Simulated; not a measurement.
# Ir: magnetic states, part 3 of 3

This session on Ir sets out to make a base run at the listed cell, then find which magnetic order is lowest.

DFT PBE, scalar-relativistic, plane waves, PAW.

## (9) Magnetic start: antiferromagnetic, doubled cell, propagation vector (0, 1/2, 0)

Input file input.yaml:

```yaml
crystal:
  lattice:
    - [12.23845525, 0.0, 0.0]
    - [0.0, 4.46686252, 0.0]
    - [0.0, 0.0, 7.1930008]
  atoms:
    - { symbol: Ir, position: [0.25, 0.0, 0.1639884], spin: 1.0 }
    - { symbol: Ir, position: [0.75, 0.0, 0.8360116], spin: 1.0 }
    - { symbol: Ir, position: [0.25, 0.5, 0.1639884], spin: -1.0 }
    - { symbol: Ir, position: [0.75, 0.5, 0.8360116], spin: -1.0 }
basis:
  ecutwfc: 420
kpoints:
  mp_grid: { grid: [4, 9, 6] }
hamiltonian:
  xc: pbe
scf:
  occupations: { method: gaussian, width: 0.1 }
  lower_state_search: "off"
output:
  forces: true
  stress: true
  eigenvalues: true
  populations: true
magnetization:
  spin_polarized: true
```

The run is started by

```
$ dft run input.yaml --threads 1 --pin off --max-ram 2560MiB --backend cpu --events-out ev --progress --plain --runs-dir out
```

Output, shortened:

```text
Warning: RAYON_NUM_THREADS=1 ignored (pool sized by the plan → 1); use --threads N
[...]
Pseudopotentials: kind: paw
Pseudopotential: Ir, paw, valence charge 17, recommended cutoff 420 eV (normal), Ir.paw
Functional definition: PBE
[...]
Crystal: 4 atoms, lattice volume = 393.223 Å³
Basis set: ecut = 420 eV, 7691 PW (Γ), exchange–correlation on 180×60×100 points (8 copies of the dense FFT grid, shifted against one another)
Bands: 44, of which v1, the nominal top of the filled ones, is band 34 counted from 1 (33 counted from 0)
Symmetry: 8 space group operations
[...]
WARN: the starting moments were not kept: the SCF closed with an absolute magnetisation of 1.6e-5 μB, where they sum to 4 μB in size (4 sites). That is at most 0.1 of that sum. Measured as dr2_m measures the in/out step, that magnetisation stands 1.4e-11 eV from none, at or under the [...]
  atom   2  Ir     0.00000000     0.00000000     0.00100040
  atom   3  Ir     0.00000000     0.00000000    -0.00100040
  atom   4  Ir     0.00000000     0.00000000     0.00100040
[...]
--- Stress (GPa, compression-positive) ---
       -0.018409       0.000000       0.000000
        0.000000       4.297162       0.000000
        0.000000       0.000000      -0.011760
  P = ⅓ Tr σ = 1.4223 GPa (14.223 kbar)
--- Band table (eV; the first three rows and the last of 120) ---
[...]
--- Löwdin populations: 4 sites ---
  site symbol       q [e]    m [muB]
     0     Ir     16.9468     0.0000
     1     Ir     16.9468     0.0000
     2     Ir     16.9468    -0.0000
     3     Ir     16.9468    -0.0000
  spilling = 0.003132 (of n_electrons = 68.000000)
```

Wall time 1.7 min (1 thread of Arm Neoverse V2, shared host); peak memory 1.3 GiB.

Read-out: -11931.4486 eV/atom at zero smearing, pressure 1.42 GPa and no gap on the mesh. The moments have vanished. The log warns that the starting moments were lost.

## (10) Start: ferromagnetic, doubled cell

Input file input.yaml:

```yaml
crystal:
  lattice:
    - [12.23845525, 0.0, 0.0]
    - [0.0, 2.23343126, 7.1930008]
    - [0.0, 0.0, 14.3860016]
  atoms:
    - { symbol: Ir, position: [0.25, 0.0, 0.0819942], spin: 1.0 }
    - { symbol: Ir, position: [0.75, 0.0, 0.4180058], spin: 1.0 }
    - { symbol: Ir, position: [0.25, 0.0, 0.5819942], spin: 1.0 }
    - { symbol: Ir, position: [0.75, 0.0, 0.9180058], spin: 1.0 }
basis:
  ecutwfc: 420
kpoints:
  mp_grid: { grid: [4, 18, 18] }
hamiltonian:
  xc: pbe
scf:
  occupations: { method: gaussian, width: 0.1 }
  lower_state_search: "off"
output:
  forces: true
  stress: true
  eigenvalues: true
  populations: true
magnetization:
  spin_polarized: true
```

The run is started by

```
$ dft run input.yaml --threads 1 --pin off --max-ram 2560MiB --backend cpu --events-out ev --progress --plain --runs-dir out
```

Output:

```text
Error: lattice basis is severely non-reduced: shortest translation is 4.4669 Å, but the {-1,0,1}³ search on the as-given basis sees 7.5318 Å — symmetry detection works on the as-given basis, and so does FFT-grid sizing under basis.fft_grid_basis: typed, and both would misbehave. In the place of this lattice type its Niggli-reduced vectors on the same Cartesian axes, the atoms on those, and anew each key that counts along a vector, names one or is in fractions of them (kpoints.mp_grid, say): crystal.lattice as [[0.0, 4.46686252, 0.0], [0.0, -2.23343126, -7.1930008], [-12.23845525, 0.0, 0.0]], beside which a position_ang stands as typed where every site is listed (a space_group stands on the vectors as typed: list the sites without space_group, setting, wyckoff and reduce_to_primitive, each atom with the label, spin and spin_axis that the deck lays on it (of what crystal.checkpoint laid, a slab's crystal.periodic is typed too, moments by species go under magnetization.per_species, and crystal.checkpoint is left out, with its crystal.structure_sha256), the indices of each constraint's lattice_plane and lattice_line anew on the vectors typed and, beside defects or a charge, the host under crystal.host (listed sites name none))
```

Wall time 0.02 s (1 thread of Arm Neoverse V2, shared host); peak memory 0.033 GiB.

The program refused the input.

## (11) Start: small parallel starting moments

Input file input.yaml:

```yaml
crystal:
  lattice:
    - [12.23845525, 0.0, 0.0]
    - [0.0, 2.23343126, 0.0]
    - [0.0, 0.0, 7.1930008]
  atoms:
    - { symbol: Ir, position: [0.25, 0.0, 0.1639884], spin: 0.5 }
    - { symbol: Ir, position: [0.75, 0.0, 0.8360116], spin: 0.5 }
basis:
  ecutwfc: 420
kpoints:
  mp_grid: { grid: [4, 18, 6] }
hamiltonian:
  xc: pbe
scf:
  occupations: { method: gaussian, width: 0.1 }
  lower_state_search: "off"
output:
  forces: true
  stress: true
  eigenvalues: true
  populations: true
magnetization:
  spin_polarized: true
```

The run is started by

```
$ dft run input.yaml --threads 1 --pin off --max-ram 2560MiB --backend cpu --events-out ev --progress --plain --runs-dir out
```

Output:

```text
Warning: RAYON_NUM_THREADS=1 ignored (pool sized by the plan → 1); use --threads N
Engine: dft, aarch64-unknown-linux-gnu
Pseudopotentials: kind: paw
Pseudopotential: Ir, paw, valence charge 17, recommended cutoff 420 eV (normal), Ir.paw
Functional definition: PBE
  parameter kappa = 0.804
  parameter beta = 0.06672455060314922
  exchange = pbe_x(kappa = kappa, mu = beta*pi^2/3)
  correlation = pbe_c(beta = beta)
Crystal: 2 atoms, lattice volume = 196.612 Å³
Basis set: ecut = 420 eV, 3859 PW (Γ), exchange–correlation on 180×30×100 points (8 copies of the dense FFT grid, shifted against one another)
Bands: 22, of which v1, the nominal top of the filled ones, is band 17 counted from 1 (16 counted from 0)
Symmetry: 8 space group operations
Space group: Pmma (ITA 51), of the structure as read, at distance tolerance 5.8e-5 Å
Magnetic group: BNS 51.289 (UNI 387), of the structure as read, at distance tolerance 5.8e-5 Å
k-points: 120 of 432
Non-local potential: Ir, projectors of the file, l = 0: 3, l = 1: 2, l = 2: 2, l = 3: 1
PAW form: soft (Blöchl's): semilocal exchange-correlation on the pseudo side does not see the compensation charge
PAW one-centre angular grid: Ir, 590 points (default); XC on 64 Gauss nodes
Initial density: superposition of atomic densities (neutral atoms: chi_scale 0, normalization atom)
Starting moments: Σ|m| = 1 μB on 2 of 2 sites
Initial wavefunctions: pseudopotential atomic-orbital guess
Functional: x = pbe(κ = 0.804, μ = 0.2195149727645171), c = pbe(β = 0.06672455060314922)
SCF iter   1: F=—  HF=-23863.219409 eV  |F-HF|=—  |Δ(HF+E_count)|=         —  Δρ=1.59e-2 (↑1.59e-2 ↓1.39e-2)  dr2=1.11e0  dr2_m=7.00e-2  M=0.850 μB ∫|m|=0.850 μB  β_m=0.30  ethr=3.10e-3  ⟨swp⟩=5.5  Hψ=23505  notcnv=0
preconditioner: auto → LDOS  [metal: Δε(μ)=0.005 eV  Ē_g=5.918 eV  σ=0.100 eV  W_gap=0.03  n_scr=30 (ndim 8)  ℏωp=11.2 eV  f_vac=0.615  D(μ)=5.16/eV (n_scr^D=32)]
spin=Collinear: LDOS preconditioning applied to the charge; magnetization (m = ρ↑ − ρ↓) channel mixes plain (no charge-response kernel on spin).
SCF iter   2: F=—  HF=-23863.064954 eV  |F-HF|=—  |Δ(HF+E_count)|=   1.54e-1  Δρ=1.14e-2 (↑1.14e-2 ↓7.31e-3)  dr2=4.89e-1  dr2_m=3.99e-2  M=1.046 μB ∫|m|=1.046 μB  β_m=0.30  ethr=3.10e-3  ⟨swp⟩=1.2  Hψ=7301  notcnv=0  defer=39
SCF iter   3: F=—  HF=-23862.940204 eV  |F-HF|=—  |Δ(HF+E_count)|=   1.25e-1  Δρ=4.83e-3 (↑4.83e-3 ↓4.64e-3)  dr2=3.84e-2  dr2_m=3.34e-2  M=1.029 μB ∫|m|=1.032 μB  β_m=1.00  ethr=1.44e-3  ⟨swp⟩=2.2  Hψ=7157  notcnv=0  defer=285
SCF iter   4: F=—  HF=-23862.959737 eV  |F-HF|=—  |Δ(HF+E_count)|=   1.95e-2  Δρ=2.03e-3 (↑1.56e-3 ↓2.03e-3)  dr2=4.75e-3  dr2_m=3.11e-3  M=1.109 μB ∫|m|=1.125 μB  β_m=1.00  ethr=1.13e-4  ⟨swp⟩=2.5  Hψ=9946  notcnv=0  defer=248
SCF iter   5: F=—  HF=-23862.964114 eV  |F-HF|=—  |Δ(HF+E_count)|=   4.38e-3  Δρ=6.27e-4 (↑6.27e-4 ↓6.15e-4)  dr2=1.27e-3  dr2_m=3.23e-5  M=1.111 μB ∫|m|=1.133 μB  β_m=1.00  ethr=1.40e-5  ⟨swp⟩=2.2  Hψ=6856  notcnv=0  defer=248
SCF iter   6: F=—  HF=-23862.965603 eV  |F-HF|=—  |Δ(HF+E_count)|=   1.49e-3  Δρ=1.77e-4 (↑1.77e-4 ↓1.67e-4)  dr2=1.14e-4  dr2_m=8.16e-7  M=1.111 μB ∫|m|=1.134 μB  β_m=0.30  ethr=3.73e-6  ⟨swp⟩=2.3  Hψ=8318  notcnv=0  defer=248
Mixer restart at iter 6: flushing history
spin-set hold released at iteration 6 (site moments contracting): the magnetisation degrees of freedom join the quasi-Newton model from the next iteration; the mixer history was flushed
SCF iter   7: F=—  HF=-23862.966003 eV  |F-HF|=—  |Δ(HF+E_count)|=   4.00e-4  Δρ=1.17e-4 (↑1.17e-4 ↓7.07e-5)  dr2=3.55e-5  dr2_m=1.92e-6  M=1.111 μB ∫|m|=1.134 μB  β_m=0.62  ethr=3.36e-7  ⟨swp⟩=1.4  Hψ=5669  notcnv=0  defer=248
SCF iter   8: F=—  HF=-23862.966422 eV  |F-HF|=—  |Δ(HF+E_count)|=   4.18e-4  Δρ=3.18e-5 (↑1.85e-5 ↓3.18e-5)  dr2=3.32e-7  dr2_m=1.00e-6  M=1.111 μB ∫|m|=1.135 μB  β_m=0.68  ethr=1.04e-7  ⟨swp⟩=2.5  Hψ=9026  notcnv=0  defer=248
SCF iter   9: F=—  HF=-23862.966580 eV  |F-HF|=—  |Δ(HF+E_count)|=   1.59e-4  Δρ=1.04e-5 (↑6.45e-6 ↓1.04e-5)  dr2=3.52e-8  dr2_m=1.12e-7  M=1.111 μB ∫|m|=1.135 μB  β_m=0.84  ethr=2.94e-10  ⟨swp⟩=9.2  Hψ=24622  notcnv=0
SCF iter  10: F=-23862.966580 eV  HF=-23862.966580 eV  |F-HF|=9.53e-10  |Δ(HF+E_count)|=   1.01e-7  Δρ=1.13e-6 (↑7.71e-7 ↓1.13e-6)  dr2=2.85e-9  dr2_m=6.81e-10  M=1.111 μB ∫|m|=1.135 μB  ethr=1.04e-10  ⟨swp⟩=4.7  Hψ=18104  notcnv=0
SCF 1 converged in 10 iterations: F = -23862.966580 eV  dr2 = 2.85e-9
SCF converged after 10 iterations
Magnetization: 1.1111 μB (17.5555 up, 16.4445 down)
Absolute magnetization: 1.1349 μB (∫|ρ↑−ρ↓|, with the PAW one-centre terms)
Spin contamination: 0.0009 ħ² per cell (⟨S²⟩ above its minimum at these occupations)
Per-site moments (μB) at R_I (Å): [(0.4085789171947133, 0.9212903947500001), (0.4085789171947133, 0.9212903947500001)]
Free energy (F): -23862.966580 eV
Harris-Foulkes:  -23862.966580 eV  (|F-HF|=9.53e-10)
Internal energy: -23862.949998 eV  (E = F + TS)
E sigma→0 (E₀):  -23862.958289 eV
Entropy (-TS):   -0.016582 eV (-8.291 meV/atom)
Fermi energy:    -1.273140 eV
--- Per-component energies (eV) ---
  E_band       = -1032.861034
  E_kinetic    = 1240.285022
  E_local      = -8630.798857  (includes V_loc(G=0)·N_el)
  E_nonlocal   = 153.982277
  E_hartree    = 3630.116059
  E_xc         = -527.979217
  E_vxc        = -588.946735  (∫ρ·V_xc dr)
  E_paw        = -18449.377011  (= ΣΔE_a)
  E_vpaw       = -467.618987  (= ΣTr[D̂ρ^β])
  E_aug_tail   = 0.000128  (compensation charges beyond the density's cutoff)
  E_ewald      = -1279.178398
  E_smearing   = -0.016582  (= −TS)
  E_closure    = -0.000000  (closes the sum)
  Σ components = -23862.966580   (vs F -23862.966580, Δ=0.00e0)
--- Forces (eV/Å), atoms counted from 1 ---
  atom   1  Ir     0.00000000     0.00000000    -0.00099203
  atom   2  Ir     0.00000000     0.00000000     0.00099203
  max |Σ_I F_I| component: 2.17e-19 eV/Å
--- Stress (GPa, compression-positive) ---
       -0.018358       0.000000       0.000000
        0.000000       4.557245       0.000000
        0.000000       0.000000      -0.011776
  P = ⅓ Tr σ = 1.5090 GPa (15.090 kbar)
--- Band table (eV; the first three rows and the last of 240) ---
  k-point 0 ↑: bands = ["-93.1308", "-93.1308", "-49.8052", "-49.8052", "-49.8051", "-49.8051", "-49.2695", "-49.2695", "-8.9075", "-8.9071", "-3.6900", "-3.6315", "-3.2145", "-3.2110", "-3.2094", "-3.2056", "0.9988", "0.9989", "0.9989", "0.9989", "1.2300", "1.7618"]
  k-point 1 ↑: bands = ["-93.1308", "-93.1308", "-49.8052", "-49.8052", "-49.8051", "-49.8051", "-49.2695", "-49.2695", "-8.9074", "-8.9071", "-3.6832", "-3.6280", "-3.2132", "-3.2112", "-3.2080", "-3.2065", "0.9988", "0.9989", "0.9989", "0.9989", "1.2646", "1.6370"]
  k-point 2 ↑: bands = ["-93.1308", "-93.1308", "-49.8052", "-49.8052", "-49.8051", "-49.8051", "-49.2695", "-49.2695", "-8.9074", "-8.9070", "-3.6689", "-3.6217", "-3.2114", "-3.2105", "-3.2086", "-3.2051", "0.9988", "0.9989", "0.9989", "0.9989", "1.3459", "1.4257"]
  k-point 119 ↓: bands = ["-92.6105", "-92.6105", "-51.6810", "-51.6810", "-49.0872", "-49.0872", "-49.0872", "-49.0872", "-5.9647", "-5.9647", "-5.9643", "-5.9643", "-0.9849", "-0.9849", "-0.9831", "-0.9831", "0.0288", "0.0288", "4.5917", "4.5917", "8.9871", "8.9871"]
--- Löwdin populations: 2 sites ---
  site symbol       q [e]    m [muB]
     0     Ir     16.9464     0.5582
     1     Ir     16.9464     0.5582
  spilling = 0.003156 (of n_electrons = 34.000000)
```

It took 68 s on 1 thread of Arm Neoverse V2, shared host; peak memory 0.89 GiB.

Read-out: -11931.4791 eV/atom at zero smearing, pressure 1.51 GPa and no gap on the mesh. Site moments in spheres: Ir +0.41 (×2) μB; cell moment 1.11 μB. The log warns that the state wasn't tested for a lower one.

## (12) Which state is lowest

All runs keep the base geometry. Signs run over the atoms with starting moments. A propagation vector, in units of the reciprocal vectors, doubles the cell. Where the doubled cell's mesh is not equivalent to the base mesh, its energy counts from a parallel run in the same cell. Energies are extrapolated to zero smearing. Site moments are spin moments in atom-centred spheres that scale with the neighbour distance.

| start | ends | energy above the lowest (meV/atom) | site moments (μB) | gap on the mesh (eV) | pressure (GPa) | CPU time |
| --- | --- | --- | --- | --- | --- | --- |
| ferromagnetic | ferromagnetic | 0.00 | Ir +0.41 (×2) | metal | 1.5 | 69 s |
| large parallel starting moments | ferromagnetic | 0.00 | Ir +0.41 (×2) | metal | 1.5 | 87 s |
| small parallel starting moments | ferromagnetic | 0.00 | Ir +0.41 (×2) | metal | 1.5 | 68 s |
| antiferromagnetic in the cell, signs +- | antiferromagnetic | 0.01 | Ir +0.41, Ir -0.41 | metal | 1.5 | 2.1 min |
| antiferromagnetic, doubled cell, propagation vector (0, 0, 1/2) | antiferromagnetic | 0.01 | Ir +0.41 (×2), Ir -0.41 (×2) | metal | 1.5 | 84 s |
| no spin | non-magnetic (imposed) | 30.5 | none | metal | 1.4 | 23 s |
| antiferromagnetic, doubled cell, propagation vector (0, 1/2, 0) | non-magnetic | 30.5 | none over 0.05 | metal | 1.4 | 1.7 min |

## (13) Summary of results

What follows sums up all 3 parts.

```
    quantity                                                          value
    base run  pressure 1.5 GPa, largest force 0.00 eV/Å, no gap on the mesh
lowest state                 ferromagnetic; moments Ir +0.41 (×2) μB; metal
```

In words: Lowest: the ferromagnetic state (site moments Ir +0.41 (×2) μB); the best antiferromagnetic state lies 0.01 meV/atom higher, too close to call on this mesh. Only these starts were tried, so a lower state is not ruled out. The runs treat Ir without spin-orbit coupling.
